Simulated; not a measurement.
## Mg2TeS: equation of state with LDA

Mg2TeS:

```
Te S Mg
1.0
     2.15477    1.24406    7.08151
    -2.15477    1.24406    7.08151
     0.00000   -2.48811    7.08151
Te S Mg
1 1 2
Direct
  0.87690 0.87690 0.87690
  0.37388 0.37388 0.37388
  0.48995 0.48995 0.48995
  0.00928 0.00928 0.00928
```

The cell comes from a database or a generator and needn't be the stable form of this composition.

- Program: an electronic-structure code
- Task: equation of state
- Functional: LDA
- Potentials or basis: built-in PAW
- Cutoff: 420 eV
- Density cutoff: 1680 eV
- k mesh: 7 × 7 × 7
- Occupations: fermi-dirac, width 0.05 eV
- Spin: no spin polarisation

The equilibrium volume is 26.73 Å³/atom (rough: see the caveat) and the bulk modulus at fixed shape and positions is 48 GPa (rough).

Energy against volume, from the lowest point:
```tsv
volume (Å³/atom)	energy (meV/atom)
26.766	0.00
27.336	1.99
27.905	7.24
28.475	15.42
29.044	26.22
29.614	39.38
30.183	54.65
```

All runs of the series together: 81 s on 2 threads of Intel(R) Xeon(R) Processor @ 2.50GHz (Skylake/Cascade Lake) (shared host).

Caveat: the minimum lies near or beyond the end of the volumes run; the cell was scaled at fixed shape and fractional positions, which overstates the stiffness of a crystal with free parameters, most of all of layers and chains. The run has no spin-orbit coupling, so splittings on Te are missing.
